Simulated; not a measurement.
# InP3: a frozen normal mode

Aim: for InP3, freeze in mode 13 at growing amplitude.

Method: DFT PBEsol, scalar-relativistic, plane waves, PAW.

1 further run of the same task is left out (set aside as unsound or not needed). Runs told in other sessions of the task aren't counted.

### 1 The structure to begin with

It takes space group R-3m (No. 166, trigonal). Conventional cell: a = 7.430 Å, b = 7.430 Å, c = 9.838 Å, α = 90.00°, β = 90.00°, γ = 120.00°. In (site symmetry 3m) is surrounded by 6 P at 2.64 to 2.87 Å. P (site symmetry m) has 2 P at 2.21 Å and 2 In at 2.64 to 2.87 Å in its first shell of neighbours.

As a file:

```cif
data_structure
_symmetry_space_group_name_H-M 'R-3m:H'
_symmetry_Int_Tables_number 166
_cell_length_a 7.4300
_cell_length_b 7.4300
_cell_length_c 9.8381
_cell_angle_alpha 90.000
_cell_angle_beta 90.000
_cell_angle_gamma 120.000
_cell_volume 470.35
loop_
_atom_site_label
_atom_site_type_symbol
_atom_site_symmetry_multiplicity
_atom_site_Wyckoff_symbol
_atom_site_fract_x
_atom_site_fract_y
_atom_site_fract_z
_atom_site_occupancy
In1 In 6 c 0.33333 0.66667 0.93995 1
P1 P 18 h 0.51784 0.48216 0.27687 1
```

This cell was relaxed beforehand with the same method: volume 19.60 Å³/atom, gap on the mesh none (metal).

### 2 The reference cell

Reference values: F = -15491.8755 eV; pressure 0.00 GPa; largest force 0.006 eV/Å; gap on the mesh none (metal). It was computed beforehand with the settings of the runs below.

### 3 Setting up a frozen normal mode

Mode 13 of the phonon run on this cell, counted from the lowest, is frozen in: each atom moves by x times its row below, so x is the largest displacement.

```
atom      ux      uy      uz
 In1   0.000  -0.218   0.000
 In2   0.000   0.218   0.000
  P3   0.420  -0.146  -0.243
  P4   0.000  -0.874   0.487
  P5  -0.420  -0.146  -0.243
  P6  -0.420   0.146   0.243
  P7   0.420   0.146   0.243
  P8   0.000   0.874  -0.487
```

### 4 At x = -0.200 Å

File input.yaml:

```yaml
crystal:
  lattice:
    - [3.7149867798, 2.1448486173, 3.2793762812]
    - [-3.7149867798, 2.1448486173, 3.2793762812]
    - [0.0, -4.2896972347, 3.2793762812]
  atoms:
    - { symbol: In, position: [0.276660031, 0.276660031, 0.2665166725] }
    - { symbol: In, position: [0.723339969, 0.723339969, 0.7334833275] }
    - { symbol: P, position: [0.7906283705, 0.2597157849, 0.7951082618] }
    - { symbol: P, position: [0.7983960158, 0.7983960158, 0.2041463142] }
    - { symbol: P, position: [0.2597157849, 0.7906283705, 0.7951082618] }
    - { symbol: P, position: [0.2093716295, 0.7402842151, 0.2048917382] }
    - { symbol: P, position: [0.7402842151, 0.2093716295, 0.2048917382] }
    - { symbol: P, position: [0.2016039842, 0.2016039842, 0.7958536858] }
basis:
  ecutwfc: 420
kpoints:
  mp_grid: { grid: [6, 6, 6] }
hamiltonian:
  xc: pbesol
scf:
  occupations: { method: gaussian, width: 0.15 }
output:
  forces: true
  stress: true
  eigenvalues: true
```

On the command line:

```bash
$ dft run input.yaml --threads 2 --pin off --max-ram 5120MiB --backend cpu --events-out ev --progress --plain --runs-dir out
```

Standard output, cut to the lines that bear on the results:

```text
Warning: RAYON_NUM_THREADS=2 ignored (pool sized by the plan → 2); use --threads N
[...]
Pseudopotentials: kind: paw
Pseudopotential: In, paw, valence charge 13, recommended cutoff 420 eV (normal), In.paw
Pseudopotential: P, paw, valence charge 5, recommended cutoff 420 eV (normal), P.paw
Functional definition: PBEsol
[...]
Crystal: 8 atoms, lattice volume = 156.782 Å³
Basis set: ecut = 420 eV, 3035 PW (Γ), exchange–correlation on 80×80×80 points (8 copies of the dense FFT grid, shifted against one another)
Bands: 36, of which v1, the nominal top of the filled ones, is band 28 counted from 1 (27 counted from 0)
Symmetry: 4 space group operations
Space group: C2/m (ITA 12), of the structure as read, at distance tolerance 5.4e-5 Å
k-points: 68 of 216
[...]
SCF iter   1: F=—  HF=-15491.331180 eV  |F-HF|=—  |Δ(HF+E_count)|=         —  Δρ=4.55e-3  dr2=4.29e-2  ethr=1.77e-3  ⟨swp⟩=9.4  Hψ=13298  notcnv=0
[...]
SCF iter   7: F=-15491.320389 eV  HF=-15491.320389 eV  |F-HF|=1.68e-8  |Δ(HF+E_count)|=   3.80e-9  Δρ=4.22e-6  dr2=3.56e-8  ethr=1.79e-10  ⟨swp⟩=12.6  Hψ=13509  notcnv=0
[...]
SCF converged after 7 iterations
Free energy (F): -15491.320389 eV
[...]
E sigma→0 (E₀):  -15491.314518 eV
Entropy (-TS):   -0.011741 eV (-1.468 meV/atom)
Fermi energy:    8.625154 eV
[...]
--- Forces (eV/Å), atoms counted from 1 ---
  atom   1  In    -0.00000000    -1.25649892    -0.12868681
  atom   2  In     0.00000000     1.25649892     0.12868681
  atom   3  P      0.87749002    -0.28050056    -0.41878842
  atom   4  P      0.00000000    -1.18144318     0.83566420
  atom   5  P     -0.87749002    -0.28050056    -0.41878842
  atom   6  P     -0.87749002     0.28050056     0.41878842
  atom   7  P      0.87749002     0.28050056     0.41878842
  atom   8  P     -0.00000000     1.18144318    -0.83566420
[...]
--- Stress (GPa, compression-positive) ---
        1.481414      -0.000000      -0.000000
       -0.000000       0.866633       2.178419
       -0.000000       2.178420       1.498130
  P = ⅓ Tr σ = 1.2821 GPa (12.821 kbar)
--- Band table (eV; the first three rows and the last of 68) ---
[...]
```

Wall time 3.7 s (2 threads of AMD EPYC 9R45 (Zen 5), shared host); peak memory 0.62 GiB.

### 5 At x = 0.150 Å

File input.yaml:

```yaml
crystal:
  lattice:
    - [3.7149867798, 2.1448486173, 3.2793762812]
    - [-3.7149867798, 2.1448486173, 3.2793762812]
    - [0.0, -4.2896972347, 3.2793762812]
  atoms:
    - { symbol: In, position: [0.2707430719, 0.2707430719, 0.2783505908] }
    - { symbol: In, position: [0.7292569281, 0.7292569281, 0.7216494092] }
    - { symbol: P, position: [0.7977727668, 0.2273002603, 0.7944128484] }
    - { symbol: P, position: [0.7919470329, 0.7919470329, 0.2689773633] }
    - { symbol: P, position: [0.2273002603, 0.7977727668, 0.7944128484] }
    - { symbol: P, position: [0.2022272332, 0.7726997397, 0.2055871516] }
    - { symbol: P, position: [0.7726997397, 0.2022272332, 0.2055871516] }
    - { symbol: P, position: [0.2080529671, 0.2080529671, 0.7310226367] }
basis:
  ecutwfc: 420
kpoints:
  mp_grid: { grid: [6, 6, 6] }
hamiltonian:
  xc: pbesol
scf:
  occupations: { method: gaussian, width: 0.15 }
output:
  forces: true
  stress: true
  eigenvalues: true
```

On the command line:

```bash
$ dft run input.yaml --threads 2 --pin off --max-ram 5120MiB --backend cpu --events-out ev --progress --plain --runs-dir out
```

Standard output, cut to the lines that bear on the results:

```text
[...]
SCF converged after 7 iterations
Free energy (F): -15491.514495 eV
[...]
E sigma→0 (E₀):  -15491.508962 eV
Entropy (-TS):   -0.011066 eV (-1.383 meV/atom)
Fermi energy:    8.520876 eV
[...]
--- Forces (eV/Å), atoms counted from 1 ---
  atom   1  In     0.00000000     1.28908121    -0.14478037
  atom   2  In    -0.00000000    -1.28908121     0.14478037
  atom   3  P     -0.47586423     0.18031163     0.33074992
  atom   4  P      0.00000000     1.47491559    -0.70672100
  atom   5  P      0.47586423     0.18031163     0.33074992
  atom   6  P      0.47586423    -0.18031163    -0.33074992
  atom   7  P     -0.47586423    -0.18031163    -0.33074992
  atom   8  P     -0.00000000    -1.47491559     0.70672100
[...]
--- Stress (GPa, compression-positive) ---
       -0.655059      -0.000000      -0.000000
       -0.000000       2.213724      -3.513665
       -0.000000      -3.513666       0.822491
  P = ⅓ Tr σ = 0.7937 GPa (7.937 kbar)
--- Band table (eV; the first three rows and the last of 68) ---
[...]
```

Run time: 3.6 s. Hardware: 2 threads of AMD EPYC 9R45 (Zen 5), shared host; peak memory 0.63 GiB.

### 6 x = -0.100 Å

File input.yaml:

```yaml
crystal:
  lattice:
    - [3.7149867798, 2.1448486173, 3.2793762812]
    - [-3.7149867798, 2.1448486173, 3.2793762812]
    - [0.0, -4.2896972347, 3.2793762812]
  atoms:
    - { symbol: In, position: [0.2749694713, 0.2749694713, 0.269897792] }
    - { symbol: In, position: [0.7250305287, 0.7250305287, 0.730102208] }
    - { symbol: P, position: [0.7926696266, 0.2504542064, 0.7949095722] }
    - { symbol: P, position: [0.7965534492, 0.7965534492, 0.2226694711] }
    - { symbol: P, position: [0.2504542064, 0.7926696266, 0.7949095722] }
    - { symbol: P, position: [0.2073303734, 0.7495457936, 0.2050904278] }
    - { symbol: P, position: [0.7495457936, 0.2073303734, 0.2050904278] }
    - { symbol: P, position: [0.2034465508, 0.2034465508, 0.7773305289] }
basis:
  ecutwfc: 420
kpoints:
  mp_grid: { grid: [6, 6, 6] }
hamiltonian:
  xc: pbesol
scf:
  occupations: { method: gaussian, width: 0.15 }
output:
  forces: true
  stress: true
  eigenvalues: true
```

On the command line:

```bash
$ dft run input.yaml --threads 2 --pin off --max-ram 5120MiB --backend cpu --events-out ev --progress --plain --runs-dir out
```

Standard output, cut to the lines that bear on the results:

```text
[...]
SCF converged after 7 iterations
Free energy (F): -15491.733621 eV
[...]
E sigma→0 (E₀):  -15491.728997 eV
Entropy (-TS):   -0.009246 eV (-1.156 meV/atom)
Fermi energy:    8.517736 eV
[...]
--- Forces (eV/Å), atoms counted from 1 ---
  atom   1  In    -0.00000000    -0.64950528    -0.03405044
  atom   2  In     0.00000000     0.64950528     0.03405044
  atom   3  P      0.39994788    -0.13182772    -0.20188731
  atom   4  P      0.00000000    -0.66198027     0.42301383
  atom   5  P     -0.39994788    -0.13182772    -0.20188731
  atom   6  P     -0.39994788     0.13182772     0.20188731
  atom   7  P      0.39994788     0.13182772     0.20188731
  atom   8  P     -0.00000000     0.66198027    -0.42301383
[...]
--- Stress (GPa, compression-positive) ---
        0.660085      -0.000000      -0.000000
       -0.000000      -0.024141       1.432098
       -0.000000       1.432099       0.343106
  P = ⅓ Tr σ = 0.3264 GPa (3.264 kbar)
--- Band table (eV; the first three rows and the last of 68) ---
[...]
```

Wall time 3.9 s (2 threads of AMD EPYC 9R45 (Zen 5), shared host); peak memory 0.62 GiB.

### 7 Point x = 0.050 Å

File input.yaml:

```yaml
crystal:
  lattice:
    - [3.7149867798, 2.1448486173, 3.2793762812]
    - [-3.7149867798, 2.1448486173, 3.2793762812]
    - [0.0, -4.2896972347, 3.2793762812]
  atoms:
    - { symbol: In, position: [0.2724336316, 0.2724336316, 0.2749694713] }
    - { symbol: In, position: [0.7275663684, 0.7275663684, 0.7250305287] }
    - { symbol: P, position: [0.7957315107, 0.2365618388, 0.7946115379] }
    - { symbol: P, position: [0.7937895994, 0.7937895994, 0.2504542064] }
    - { symbol: P, position: [0.2365618388, 0.7957315107, 0.7946115379] }
    - { symbol: P, position: [0.2042684893, 0.7634381612, 0.2053884621] }
    - { symbol: P, position: [0.7634381612, 0.2042684893, 0.2053884621] }
    - { symbol: P, position: [0.2062104006, 0.2062104006, 0.7495457936] }
basis:
  ecutwfc: 420
kpoints:
  mp_grid: { grid: [6, 6, 6] }
hamiltonian:
  xc: pbesol
scf:
  occupations: { method: gaussian, width: 0.15 }
output:
  forces: true
  stress: true
  eigenvalues: true
```

On the command line:

```bash
$ dft run input.yaml --threads 2 --pin off --max-ram 5120MiB --backend cpu --events-out ev --progress --plain --runs-dir out
```

Standard output, cut to the lines that bear on the results:

```text
Warning: RAYON_NUM_THREADS=2 ignored (pool sized by the plan → 2); use --threads N
[...]
[... 4 set-up lines as earlier in the session ...]
[...]
Crystal: 8 atoms, lattice volume = 156.782 Å³
Basis set: ecut = 420 eV, 3035 PW (Γ), exchange–correlation on 80×80×80 points (8 copies of the dense FFT grid, shifted against one another)
Bands: 36, of which v1, the nominal top of the filled ones, is band 28 counted from 1 (27 counted from 0)
[... 2 set-up lines as earlier in the session ...]
k-points: 68 of 216
[...]
SCF iter   1: F=—  HF=-15491.848049 eV  |F-HF|=—  |Δ(HF+E_count)|=         —  Δρ=4.48e-3  dr2=4.14e-2  ethr=1.77e-3  ⟨swp⟩=9.3  Hψ=13322  notcnv=0
[...]
SCF converged after 7 iterations
Free energy (F): -15491.837701 eV
[...]
E sigma→0 (E₀):  -15491.832954 eV
Entropy (-TS):   -0.009494 eV (-1.187 meV/atom)
Fermi energy:    8.501719 eV
[...]
--- Forces (eV/Å), atoms counted from 1 ---
  atom   1  In     0.00000000     0.37317011    -0.00788822
  atom   2  In    -0.00000000    -0.37317011     0.00788822
  atom   3  P     -0.17741869     0.06360604     0.11451336
  atom   4  P      0.00000000     0.41194890    -0.21133062
  atom   5  P      0.17741869     0.06360604     0.11451336
  atom   6  P      0.17741869    -0.06360604    -0.11451336
  atom   7  P     -0.17741869    -0.06360604    -0.11451336
  atom   8  P     -0.00000000    -0.41194890     0.21133062
[...]
--- Stress (GPa, compression-positive) ---
       -0.239695      -0.000000      -0.000000
       -0.000000       0.433669      -0.979399
       -0.000000      -0.979399       0.069719
  P = ⅓ Tr σ = 0.0879 GPa (0.879 kbar)
--- Band table (eV; the first three rows and the last of 68) ---
[...]
```

It took 4 s on 2 threads of AMD EPYC 9R45 (Zen 5), shared host; peak memory 0.62 GiB.

### 8 x = 0.200 Å

File input.yaml:

```yaml
crystal:
  lattice:
    - [3.7149867798, 2.1448486173, 3.2793762812]
    - [-3.7149867798, 2.1448486173, 3.2793762812]
    - [0.0, -4.2896972347, 3.2793762812]
  atoms:
    - { symbol: In, position: [0.269897792, 0.269897792, 0.2800411505] }
    - { symbol: In, position: [0.730102208, 0.730102208, 0.7199588495] }
    - { symbol: P, position: [0.7987933949, 0.2226694711, 0.7943135036] }
    - { symbol: P, position: [0.7910257496, 0.7910257496, 0.2782389418] }
    - { symbol: P, position: [0.2226694711, 0.7987933949, 0.7943135036] }
    - { symbol: P, position: [0.2012066051, 0.7773305289, 0.2056864964] }
    - { symbol: P, position: [0.7773305289, 0.2012066051, 0.2056864964] }
    - { symbol: P, position: [0.2089742504, 0.2089742504, 0.7217610582] }
basis:
  ecutwfc: 420
kpoints:
  mp_grid: { grid: [6, 6, 6] }
hamiltonian:
  xc: pbesol
scf:
  occupations: { method: gaussian, width: 0.15 }
output:
  forces: true
  stress: true
  eigenvalues: true
```

On the command line:

```bash
$ dft run input.yaml --threads 2 --pin off --max-ram 5120MiB --backend cpu --events-out ev --progress --plain --runs-dir out
```

Standard output, cut to the lines that bear on the results:

```text
Warning: RAYON_NUM_THREADS=2 ignored (pool sized by the plan → 2); use --threads N
[...]
[... 4 set-up lines as earlier in the session ...]
[...]
Crystal: 8 atoms, lattice volume = 156.782 Å³
Basis set: ecut = 420 eV, 3035 PW (Γ), exchange–correlation on 80×80×80 points (8 copies of the dense FFT grid, shifted against one another)
Bands: 36, of which v1, the nominal top of the filled ones, is band 28 counted from 1 (27 counted from 0)
[... 2 set-up lines as earlier in the session ...]
k-points: 68 of 216
[...]
SCF iter   1: F=—  HF=-15491.221410 eV  |F-HF|=—  |Δ(HF+E_count)|=         —  Δρ=4.64e-3  dr2=4.47e-2  ethr=1.77e-3  ⟨swp⟩=9.4  Hψ=13444  notcnv=0
[...]
SCF converged after 7 iterations
Free energy (F): -15491.210130 eV
[...]
E sigma→0 (E₀):  -15491.204895 eV
Entropy (-TS):   -0.010470 eV (-1.309 meV/atom)
Fermi energy:    8.559359 eV
[...]
--- Forces (eV/Å), atoms counted from 1 ---
  atom   1  In     0.00000000     1.87927633    -0.29366586
  atom   2  In    -0.00000000    -1.87927633     0.29366586
  atom   3  P     -0.60200021     0.23977445     0.43706356
  atom   4  P      0.00000000     2.17428869    -1.00931726
  atom   5  P      0.60200021     0.23977445     0.43706356
  atom   6  P      0.60200021    -0.23977445    -0.43706356
  atom   7  P     -0.60200021    -0.23977445    -0.43706356
  atom   8  P     -0.00000000    -2.17428869     1.00931726
[...]
--- Stress (GPa, compression-positive) ---
       -0.778702      -0.000000      -0.000000
       -0.000000       3.650407      -5.107842
       -0.000000      -5.107842       1.501163
  P = ⅓ Tr σ = 1.4576 GPa (14.576 kbar)
--- Band table (eV; the first three rows and the last of 68) ---
[...]
```

Wall time 4 s (2 threads of AMD EPYC 9R45 (Zen 5), shared host); peak memory 0.62 GiB.

### 9 Point x = -0.150 Å

File input.yaml:

```yaml
crystal:
  lattice:
    - [3.7149867798, 2.1448486173, 3.2793762812]
    - [-3.7149867798, 2.1448486173, 3.2793762812]
    - [0.0, -4.2896972347, 3.2793762812]
  atoms:
    - { symbol: In, position: [0.2758147511, 0.2758147511, 0.2682072322] }
    - { symbol: In, position: [0.7241852489, 0.7241852489, 0.7317927678] }
    - { symbol: P, position: [0.7916489986, 0.2550849957, 0.795008917] }
    - { symbol: P, position: [0.7974747325, 0.7974747325, 0.2134078927] }
    - { symbol: P, position: [0.2550849957, 0.7916489986, 0.795008917] }
    - { symbol: P, position: [0.2083510014, 0.7449150043, 0.204991083] }
    - { symbol: P, position: [0.7449150043, 0.2083510014, 0.204991083] }
    - { symbol: P, position: [0.2025252675, 0.2025252675, 0.7865921073] }
basis:
  ecutwfc: 420
kpoints:
  mp_grid: { grid: [6, 6, 6] }
hamiltonian:
  xc: pbesol
scf:
  occupations: { method: gaussian, width: 0.15 }
output:
  forces: true
  stress: true
  eigenvalues: true
```

On the command line:

```bash
$ dft run input.yaml --threads 2 --pin off --max-ram 5120MiB --backend cpu --events-out ev --progress --plain --runs-dir out
```

Standard output, cut to the lines that bear on the results:

```text
[...]
SCF converged after 7 iterations
Free energy (F): -15491.560327 eV
[...]
E sigma→0 (E₀):  -15491.555110 eV
Entropy (-TS):   -0.010433 eV (-1.304 meV/atom)
Fermi energy:    8.564786 eV
[...]
--- Forces (eV/Å), atoms counted from 1 ---
  atom   1  In    -0.00000000    -0.95343008    -0.07822612
  atom   2  In     0.00000000     0.95343008     0.07822612
  atom   3  P      0.62932760    -0.20422875    -0.30978557
  atom   4  P      0.00000000    -0.93308896     0.62596896
  atom   5  P     -0.62932760    -0.20422875    -0.30978557
  atom   6  P     -0.62932760     0.20422875     0.30978557
  atom   7  P      0.62932760     0.20422875     0.30978557
  atom   8  P     -0.00000000     0.93308896    -0.62596896
[...]
--- Stress (GPa, compression-positive) ---
        1.033932      -0.000000      -0.000000
       -0.000000       0.323641       1.885236
       -0.000000       1.885236       0.820391
  P = ⅓ Tr σ = 0.7260 GPa (7.260 kbar)
--- Band table (eV; the first three rows and the last of 68) ---
[...]
```

Wall time 3.9 s (2 threads of AMD EPYC 9R45 (Zen 5), shared host); peak memory 0.62 GiB.

(Part 1 of 2 ends here.)
